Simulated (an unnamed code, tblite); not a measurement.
# Fac-[CrF3(NH3)3]- (CrF3H9N3−): which spin state is lowest, part 2 of 4

Is the triplet the ground state of fac-[CrF3(NH3)3]- (CrF3H9N3−)? Other spin states are computed and compared level by level.

unnamed code, Gaussian basis; as each input shows. Earlier steps stand in the parts before.

## 8. Singlet, B2PLYP/def2-TZVPD

File in.yaml:

```yaml
crystal:
  periodic: [false, false, false]
  atoms:
    - {symbol: Cr, position_ang: [0.250841, 0.255563, 0.411891]}
    - {symbol: F, position_ang: [-0.126835, -0.124860, 2.308920]}
    - {symbol: N, position_ang: [0.391327, 0.388348, -1.761073]}
    - {symbol: H, position_ang: [1.403977, 0.247053, -1.728720]}
    - {symbol: H, position_ang: [0.208654, 1.393783, -1.757302]}
    - {symbol: H, position_ang: [-0.038121, -0.079046, -2.547908]}
    - {symbol: F, position_ang: [2.277539, 0.158253, 0.124631]}
    - {symbol: N, position_ang: [-1.847483, 0.754423, 0.521974]}
    - {symbol: H, position_ang: [-1.595120, 1.743597, 0.401196]}
    - {symbol: H, position_ang: [-1.969351, 0.533308, 1.508874]}
    - {symbol: H, position_ang: [-2.651084, 0.480005, -0.028694]}
    - {symbol: F, position_ang: [0.141229, 2.279503, 0.129189]}
    - {symbol: N, position_ang: [0.764554, -1.839893, 0.524515]}
    - {symbol: H, position_ang: [1.752724, -1.584011, 0.404230]}
    - {symbol: H, position_ang: [0.494549, -2.646926, -0.023318]}
    - {symbol: H, position_ang: [0.542621, -1.959088, 1.511624]}
basis:
  gaussian: {orbitals: def2-TZVPD, initial_orbitals: start.molden}
total_charge: -1
hamiltonian: {xc: {name: B2PLYP}}
scf: {omitted_lower_state_checks: [starts]}
```

The run is started by

```
$ dft run in.yaml --threads 4 --pin off --events-out ev --progress --plain --max-ram 8704MiB
```

Log (excerpt; [...] marks lines left out):

```text
Functional definition: B2PLYP
  name "B2PLYP"
  cite "Grimme, J. Chem. Phys. 124, 034108 (2006) doi:10.1063/1.2148954"
  cite "Becke, Phys. Rev. A 38, 3098 (1988) doi:10.1103/PhysRevA.38.3098"
  cite "Lee, Yang & Parr, Phys. Rev. B 37, 785 (1988) doi:10.1103/PhysRevB.37.785"
[...]
2635 factors; integrals over basis functions are off by at most 1.2e-3 eV
[...]
11 core orbitals not correlated: weight in the atoms' cores, before any rotation towards them, 1.000 or more for the frozen orbitals, at most 0.000 for the correlated occupied ones
reference -41168.88849723 eV, -1512.9287469985 hartree; 30, 30 occupied and 319, 319 virtual orbitals, 2635 factors
second order -62.27435653 eV of doubles, -0.00000000 eV of singles
Total energy: -41185.70257350 eV, -1513.5466529042 hartree
Checks for a lower state left out: starts
```

It took 52 s on 4 threads of Arm Neoverse V1, shared host; peak memory 2.1 GiB.

 Doubts: restricted state is unstable towards broken spin symmetry.

## 9. Singlet, LDA/def2-TZVPD

Changes to in.yaml since step 8:

```diff
@@ -22,3 +22,4 @@
 total_charge: -1
-hamiltonian: {xc: {name: B2PLYP}}
+hamiltonian: {xc: lda}
 scf: {omitted_lower_state_checks: [starts]}
+output: {orbitals: {seedname: orbitals}}
```

Same command.

Log (excerpt; [...] marks lines left out):

```text
Functional definition: SPW92
  name "SPW92"
  cite "Dirac, Proc. Camb. Phil. Soc. 26, 376 (1930) doi:10.1017/S0305004100016108"
  cite "Slater, Phys. Rev. 81, 385 (1951) doi:10.1103/PhysRev.81.385"
  cite "Perdew & Wang, Phys. Rev. B 45, 13244 (1992) doi:10.1103/PhysRevB.45.13244"
[...]
2029 factors; their error is unknown
[...]
mean field -41048.80046140 eV, -1508.5155930801 hartree, gradient 4.3e-6 eV, S^2 0.000000; 0 other end points of the search recorded, 0 dependent functions left out
reference -41048.80052564 eV, -1508.5155954408 hartree; 41, 41 occupied and 319, 319 virtual orbitals, 2029 factors
Total energy: -41048.80052564 eV, -1508.5155954408 hartree
Checks for a lower state left out: starts
```

It took 7.5 s on 4 threads of Arm Neoverse V1, shared host; peak memory 0.73 GiB.

From the report: HOMO 2.19 eV, LUMO 1.48 eV. Doubts: highest occupied level lies above zero, an empty level lies below a filled one.

## 10. Singlet, PBE-QIDH/def2-TZVPD

Changes to in.yaml since step 9:

```diff
@@ -22,4 +22,3 @@
 total_charge: -1
-hamiltonian: {xc: lda}
+hamiltonian: {xc: {name: PBE-QIDH}}
 scf: {omitted_lower_state_checks: [starts]}
-output: {orbitals: {seedname: orbitals}}
```

The command is unchanged.

Log (excerpt; [...] marks lines left out):

```text
Functional definition: PBE-QIDH
  name "PBE-QIDH"
  cite "Brémond, Sancho-García, Pérez-Jiménez & Adamo, J. Chem. Phys. 141, 031101 (2014) doi:10.1063/1.4890314"
  cite "Perdew, Burke & Ernzerhof, Phys. Rev. Lett. 77, 3865 (1996) doi:10.1103/PhysRevLett.77.3865"
[...]
2635 factors; integrals over basis functions are off by at most 1.2e-3 eV
[...]
11 core orbitals not correlated: weight in the atoms' cores, before any rotation towards them, 1.000 or more for the frozen orbitals, at most 0.000 for the correlated occupied ones
reference -41154.98276493 eV, -1512.4177207620 hartree; 30, 30 occupied and 319, 319 virtual orbitals, 2635 factors
second order -57.63254219 eV of doubles, -0.00000000 eV of singles
Total energy: -41174.19361233 eV, -1513.1237063822 hartree
Checks for a lower state left out: starts
```

Wall time 46 s (4 threads of Arm Neoverse V1, shared host); peak memory 2 GiB.

 Doubts: restricted state is unstable towards broken spin symmetry.

## 11. Singlet, LC-ωPBE(0.10)/def2-SVPD

Changes to in.yaml since step 10:

```diff
@@ -20,5 +20,6 @@
 basis:
-  gaussian: {orbitals: def2-TZVPD, initial_orbitals: start.molden}
+  gaussian: {orbitals: def2-SVPD, initial_orbitals: start.molden}
 total_charge: -1
-hamiltonian: {xc: {name: PBE-QIDH}}
+hamiltonian: {xc: {name: LC-wPBE, parameters: {omega: 0.1/bohr}}}
 scf: {omitted_lower_state_checks: [starts]}
+output: {orbitals: {seedname: orbitals}}
```

Launched as before.

Log (excerpt; [...] marks lines left out):

```text
Functional definition: LC-wPBE
  name "LC-wPBE"
  cite "Vydrov & Scuseria, J. Chem. Phys. 125, 234109 (2006) doi:10.1063/1.2409292"
  cite "Heyd & Scuseria, J. Chem. Phys. 120, 7274 (2004) doi:10.1063/1.1668634"
  cite "Ernzerhof & Perdew, J. Chem. Phys. 109, 3313 (1998) doi:10.1063/1.476928"
  cite "Perdew, Burke & Ernzerhof, Phys. Rev. Lett. 77, 3865 (1996) doi:10.1103/PhysRevLett.77.3865"
  parent pbe
[...]
  with omega = 0.1/bohr from the input
[...]
2051 factors; their error is unknown
213 factors; integrals over basis functions are off by at most 2.3e-7 eV
[...]
mean field -41164.76667476 eV, -1512.7772728163 hartree, gradient 3.2e-5 eV, S^2 0.000000; 0 other end points of the search recorded, 0 dependent functions left out
reference -41164.76667495 eV, -1512.7772728233 hartree; 41, 41 occupied and 194, 194 virtual orbitals, 2051 factors
Total energy: -41164.76667495 eV, -1512.7772728233 hartree
Checks for a lower state left out: starts
```

Run time: 24 s. Hardware: 4 threads of Arm Neoverse V1, shared host; peak memory 0.96 GiB.

HOMO 0.98 eV, LUMO 3.53 eV. Doubts: highest occupied level lies above zero.

## 12. Singlet, LC-ωPBE(0.15)/def2-SVPD

Changes to in.yaml since step 11:

```diff
@@ -22,3 +22,3 @@
 total_charge: -1
-hamiltonian: {xc: {name: LC-wPBE, parameters: {omega: 0.1/bohr}}}
+hamiltonian: {xc: {name: LC-wPBE, parameters: {omega: 0.15/bohr}}}
 scf: {omitted_lower_state_checks: [starts]}
```

The command is unchanged.

Log (excerpt; [...] marks lines left out):

```text
Functional definition: LC-wPBE
  name "LC-wPBE"
  cite "Vydrov & Scuseria, J. Chem. Phys. 125, 234109 (2006) doi:10.1063/1.2409292"
  cite "Heyd & Scuseria, J. Chem. Phys. 120, 7274 (2004) doi:10.1063/1.1668634"
  cite "Ernzerhof & Perdew, J. Chem. Phys. 109, 3313 (1998) doi:10.1063/1.476928"
  cite "Perdew, Burke & Ernzerhof, Phys. Rev. Lett. 77, 3865 (1996) doi:10.1103/PhysRevLett.77.3865"
  parent pbe
[...]
  with omega = 0.15/bohr from the input
[...]
2051 factors; their error is unknown
312 factors; integrals over basis functions are off by at most 5.1e-7 eV
[...]
mean field -41165.35003698 eV, -1512.7987109826 hartree, gradient 2.9e-5 eV, S^2 0.000000; 0 other end points of the search recorded, 0 dependent functions left out
reference -41165.35003706 eV, -1512.7987109856 hartree; 41, 41 occupied and 194, 194 virtual orbitals, 2051 factors
Total energy: -41165.35003706 eV, -1512.7987109856 hartree
Checks for a lower state left out: starts
```

Run time: 19 s. Hardware: 4 threads of Arm Neoverse V1, shared host; peak memory 0.97 GiB.

Report: HOMO 0.49 eV, LUMO 4.07 eV. Doubts: highest occupied level lies above zero.

## 13. Singlet, LC-ωPBE(0.20)/def2-SVPD

Changes to in.yaml since step 12:

```diff
@@ -22,3 +22,3 @@
 total_charge: -1
-hamiltonian: {xc: {name: LC-wPBE, parameters: {omega: 0.15/bohr}}}
+hamiltonian: {xc: {name: LC-wPBE, parameters: {omega: 0.2/bohr}}}
 scf: {omitted_lower_state_checks: [starts]}
```

Same command.

Log (excerpt; [...] marks lines left out):

```text
Functional definition: LC-wPBE
  name "LC-wPBE"
  cite "Vydrov & Scuseria, J. Chem. Phys. 125, 234109 (2006) doi:10.1063/1.2409292"
  cite "Heyd & Scuseria, J. Chem. Phys. 120, 7274 (2004) doi:10.1063/1.1668634"
  cite "Ernzerhof & Perdew, J. Chem. Phys. 109, 3313 (1998) doi:10.1063/1.476928"
  cite "Perdew, Burke & Ernzerhof, Phys. Rev. Lett. 77, 3865 (1996) doi:10.1103/PhysRevLett.77.3865"
  parent pbe
[...]
  with omega = 0.2/bohr from the input
[...]
2051 factors; their error is unknown
440 factors; integrals over basis functions are off by at most 3.1e-6 eV
[...]
mean field -41166.09056639 eV, -1512.8259249365 hartree, gradient 2.1e-5 eV, S^2 0.000000; 0 other end points of the search recorded, 0 dependent functions left out
reference -41166.09056644 eV, -1512.8259249384 hartree; 41, 41 occupied and 194, 194 virtual orbitals, 2051 factors
Total energy: -41166.09056644 eV, -1512.8259249384 hartree
Checks for a lower state left out: starts
```

It took 20 s on 4 threads of Arm Neoverse V1, shared host; peak memory 1 GiB.

Report: HOMO 0.07 eV, LUMO 4.30 eV. Doubts: highest occupied level lies above zero.

## 14. Singlet, LC-ωPBE(0.30)/def2-SVPD

Changes to in.yaml since step 13:

```diff
@@ -22,3 +22,3 @@
 total_charge: -1
-hamiltonian: {xc: {name: LC-wPBE, parameters: {omega: 0.2/bohr}}}
+hamiltonian: {xc: {name: LC-wPBE, parameters: {omega: 0.3/bohr}}}
 scf: {omitted_lower_state_checks: [starts]}
```

Launched as before.

Log (excerpt; [...] marks lines left out):

```text
Functional definition: LC-wPBE
  name "LC-wPBE"
  cite "Vydrov & Scuseria, J. Chem. Phys. 125, 234109 (2006) doi:10.1063/1.2409292"
  cite "Heyd & Scuseria, J. Chem. Phys. 120, 7274 (2004) doi:10.1063/1.1668634"
  cite "Ernzerhof & Perdew, J. Chem. Phys. 109, 3313 (1998) doi:10.1063/1.476928"
  cite "Perdew, Burke & Ernzerhof, Phys. Rev. Lett. 77, 3865 (1996) doi:10.1103/PhysRevLett.77.3865"
  parent pbe
[...]
  with omega = 0.3/bohr from the input
[...]
2051 factors; their error is unknown
744 factors; integrals over basis functions are off by at most 8.5e-6 eV
[...]
mean field -41167.79538549 eV, -1512.8885758827 hartree, gradient 2.6e-5 eV, S^2 0.000000; 0 other end points of the search recorded, 0 dependent functions left out
reference -41167.79538551 eV, -1512.8885758835 hartree; 41, 41 occupied and 194, 194 virtual orbitals, 2051 factors
Total energy: -41167.79538551 eV, -1512.8885758835 hartree
Checks for a lower state left out: starts
```

Run time: 21 s. Hardware: 4 threads of Arm Neoverse V1, shared host; peak memory 1.2 GiB.

Report: HOMO -0.84 eV, LUMO 4.49 eV.

## 15. Singlet, HF/STO-3G

Changes to in.yaml since step 14:

```diff
@@ -20,5 +20,5 @@
 basis:
-  gaussian: {orbitals: def2-SVPD, initial_orbitals: start.molden}
+  gaussian: {orbitals: STO-3G, initial_orbitals: start.molden}
 total_charge: -1
-hamiltonian: {xc: {name: LC-wPBE, parameters: {omega: 0.3/bohr}}}
+hamiltonian: {xc: hf}
 scf: {omitted_lower_state_checks: [starts]}
```

Same command.

Log (excerpt; [...] marks lines left out):

```text
Functional definition: HF
  name "HF"
  cite "Fock, Z. Phys. 61, 126 (1930) doi:10.1007/BF01340294"
  parent pbe
[...]
812 factors; integrals over basis functions are off by at most 2.0e-4 eV
[...]
mean field -40614.15261528 eV, -1492.5425793503 hartree, gradient 2.0e-5 eV, S^2 0.000000; 0 other end points of the search recorded, 0 dependent functions left out
reference -40614.15261528 eV, -1492.5425793503 hartree; 41, 41 occupied and 16, 16 virtual orbitals, 812 factors
Total energy: -40614.15261528 eV, -1492.5425793503 hartree
Checks for a lower state left out: starts
```

Run time: 0.7 s. Hardware: 4 threads of Arm Neoverse V1, shared host.

HOMO 6.65 eV, LUMO 20.26 eV. Doubts: highest occupied level lies above zero.

## 16. Singlet less triplet

The triplet's energies are those of its earlier runs, whose logs aren't repeated here.

| level | singlet less triplet (kJ/mol) | time |
| --- | --- | --- |
| GFN1-xTB | -11.5 | – |
| GFN2-xTB | -95.1 | – |
| HF/STO-3G† | +109.2 | 1.7 s |
| LDA/def2-TZVPD† | +228.5 | 18 s |
| PBE-D4/def2-TZVPD† | +236.9 | 57 s |
| r2SCAN-D4/def2-TZVPD† | +296.1 | 76 s |
| PBE0-D4/def2-TZVPD† | +265.1 | 1.8 min |
| B2PLYP/def2-TZVPD† | +232.3 | 4.1 min |
| PBE-QIDH/def2-TZVPD† | +260.7 | 1.8 min |

Times add the two runs. † marks a level with a doubtful state (flagged, unstable, out of aufbau order, or strongly spin-contaminated); such levels are left out of the summary. Tight binding without a spin term can't rank spin states.

## 17. Relaxing the quintet

File in.yaml:

```yaml
crystal:
  periodic: [false, false, false]
  atoms:
    - {symbol: Cr, position_ang: [0.452369, 0.455505, 0.447788]}
    - {symbol: F, position_ang: [0.317645, 0.321906, 2.305591]}
    - {symbol: N, position_ang: [0.478794, 0.480885, -1.655587]}
    - {symbol: H, position_ang: [1.455099, 0.295621, -1.887363]}
    - {symbol: H, position_ang: [0.255621, 1.447049, -1.895911]}
    - {symbol: H, position_ang: [-0.129885, -0.156363, -2.172310]}
    - {symbol: F, position_ang: [2.309083, 0.316126, 0.297312]}
    - {symbol: N, position_ang: [-1.650245, 0.487816, 0.491923]}
    - {symbol: H, position_ang: [-1.882887, 1.460192, 0.288065]}
    - {symbol: H, position_ang: [-1.879356, 0.286415, 1.465575]}
    - {symbol: H, position_ang: [-2.174687, -0.133868, -0.126067]}
    - {symbol: F, position_ang: [0.304683, 2.310904, 0.296287]}
    - {symbol: N, position_ang: [0.496830, -1.647073, 0.497204]}
    - {symbol: H, position_ang: [1.474068, -1.870538, 0.306655]}
    - {symbol: H, position_ang: [-0.111815, -2.178479, -0.127709]}
    - {symbol: H, position_ang: [0.284703, -1.876087, 1.468578]}
basis:
  gaussian: {orbitals: def2-SVPD}
total_charge: -1
magnetization: {spin_polarized: true, initial_magnetization: 4}
hamiltonian: {xc: pbe0, dispersion: d4}
scf: {lower_state_search: "off"}
output: {orbitals: {seedname: orbitals}}
relax: {f_tol: 0.02, max_steps: 100}
```

The command is unchanged.

Log:

```text
Functional definition: PBE0
  name "PBE0"
  cite "Adamo & Barone, J. Chem. Phys. 110, 6158 (1999) doi:10.1063/1.478522"
  cite "Perdew, Burke & Ernzerhof, Phys. Rev. Lett. 77, 3865 (1996) doi:10.1103/PhysRevLett.77.3865"
  parent pbe
  parameter a = 0.25
  parameter kappa = 0.804
  parameter beta = 0.06672455060314922
  exchange = (1 - a)*pbe_x(kappa = kappa, mu = beta*pi^2/3) + a*exact_x
  correlation = pbe_c(beta = beta)
these checks for a lower state are left out or cut short: stability, starts, cluster_reference, orbital_swaps, neighbouring_geometries, increment
2514 factors; integrals over basis functions are off by at most 3.3e-4 eV
mean field evaluation 1: about -41152.0115 eV, gradient 5.0e1 eV
mean field evaluation 2: about -41011.7573 eV, gradient 1.5e2 eV
mean field evaluation 4: about -41158.7876 eV, gradient 2.9e1 eV
mean field evaluation 8: about -41164.2487 eV, gradient 4.4e0 eV
mean field evaluation 16: about -41164.4028 eV, gradient 7.9e-3 eV
mean field -41164.40281571 eV, -1512.7639012429 hartree, gradient 5.3e-6 eV, S^2 6.016416; 0 other end points of the search recorded, 0 dependent functions left out
the calculation of the forces begins
reference -41164.40286534 eV, -1512.7639030667 hartree; 43, 39 occupied and 192, 196 virtual orbitals, 2514 factors
relax step   1: F+E_penalty+E_count = -41164.74632106 eV  Δ(F+E_penalty+E_count) = +0.000e0 eV  max|allowed force component| = 2.046e-2 eV/Å  Δτ_max = 0.0000 Å  (26 SCF iters, accepted)
these checks for a lower state are left out or cut short: stability, starts, cluster_reference, orbital_swaps, neighbouring_geometries, increment
2514 factors; integrals over basis functions are off by at most 3.3e-4 eV
mean field evaluation 32: about -41164.3343 eV, gradient 2.0e-3 eV
mean field -41164.40270637 eV, -1512.7638972247 hartree, gradient 1.8e-6 eV, S^2 6.016386; 0 other end points of the search recorded, 0 dependent functions left out
the calculation of the forces begins
reference -41164.40275594 eV, -1512.7638990463 hartree; 43, 39 occupied and 192, 196 virtual orbitals, 2514 factors
relax step   2: F+E_penalty+E_count = -41164.74647220 eV  Δ(F+E_penalty+E_count) = -1.511e-4 eV  max|allowed force component| = 1.289e-2 eV/Å  Δτ_max = 0.0079 Å  (32 SCF iters, accepted)
Total energy: -41164.74652177 eV, -1512.7765322078 hartree
Atom 0 at     0.454013     0.457982     0.449554 Å, force    -0.003394    -0.000743    -0.001885 eV/Å
Atom 1 at     0.319963     0.325690     2.307572 Å, force    -0.001440    -0.001250    -0.000608 eV/Å
Atom 2 at     0.478020     0.479035    -1.653087 Å, force     0.006510     0.004957     0.010796 eV/Å
Atom 3 at     1.453439     0.290011    -1.885126 Å, force    -0.001281     0.000012    -0.003273 eV/Å
Atom 4 at     0.258150     1.445495    -1.894808 Å, force     0.001655    -0.001071    -0.001247 eV/Å
Atom 5 at    -0.133196    -0.157020    -2.168948 Å, force    -0.003806    -0.003403    -0.003071 eV/Å
Atom 6 at     2.310965     0.319999     0.299998 Å, force    -0.001312    -0.001497    -0.001181 eV/Å
Atom 7 at    -1.648015     0.484920     0.490552 Å, force     0.011725     0.007352     0.006163 eV/Å
Atom 8 at    -1.883043     1.456606     0.286736 Å, force    -0.003337    -0.001981     0.000700 eV/Å
Atom 9 at    -1.877648     0.282675     1.463796 Å, force    -0.002451     0.000190    -0.000723 eV/Å
Atom 10 at    -2.170603    -0.138136    -0.128186 Å, force    -0.003186    -0.004034    -0.004194 eV/Å
Atom 11 at     0.306315     2.313448     0.298039 Å, force    -0.002478    -0.000840    -0.002108 eV/Å
Atom 12 at     0.494285    -1.643954     0.495112 Å, force     0.008971     0.012888     0.006405 eV/Å
Atom 13 at     1.470276    -1.869321     0.301015 Å, force    -0.002422    -0.005247     0.000001 eV/Å
Atom 14 at    -0.117701    -2.173272    -0.128854 Å, force    -0.004911    -0.002862    -0.004667 eV/Å
Atom 15 at     0.284798    -1.874147     1.466666 Å, force     0.001158    -0.002470    -0.001109 eV/Å
Dipole moment:    -0.237268    -0.238589    -0.233816 e Å
Checks for a lower state left out: stability, starts, cluster_reference, orbital_swaps, neighbouring_geometries, increment
```

Wall time 34 s (4 threads of Arm Neoverse V1, shared host); peak memory 1.2 GiB.

Relaxation path:

```csv
step,energy from step 1 (eV),largest force component (eV/Å)
1,0.0000,0.0205
2,-0.0002,0.0129
```

Distances of close pairs at the start and the end, largest changes first:

```
   bond  before (Å)  after (Å)  change (Å)
Cr1–N13       2.104      2.103      -0.001
 Cr1–N3       2.104      2.103      -0.001
 Cr1–N8       2.103      2.103      -0.001
 N8–H11       1.021      1.022      +0.000
  N3–H6       1.022      1.022      +0.000
N13–H15       1.021      1.022      +0.000
  N8–H9       1.020      1.020      -0.000
N13–H16       1.020      1.020      -0.000
```

(Part 2 of 4 ends here.)
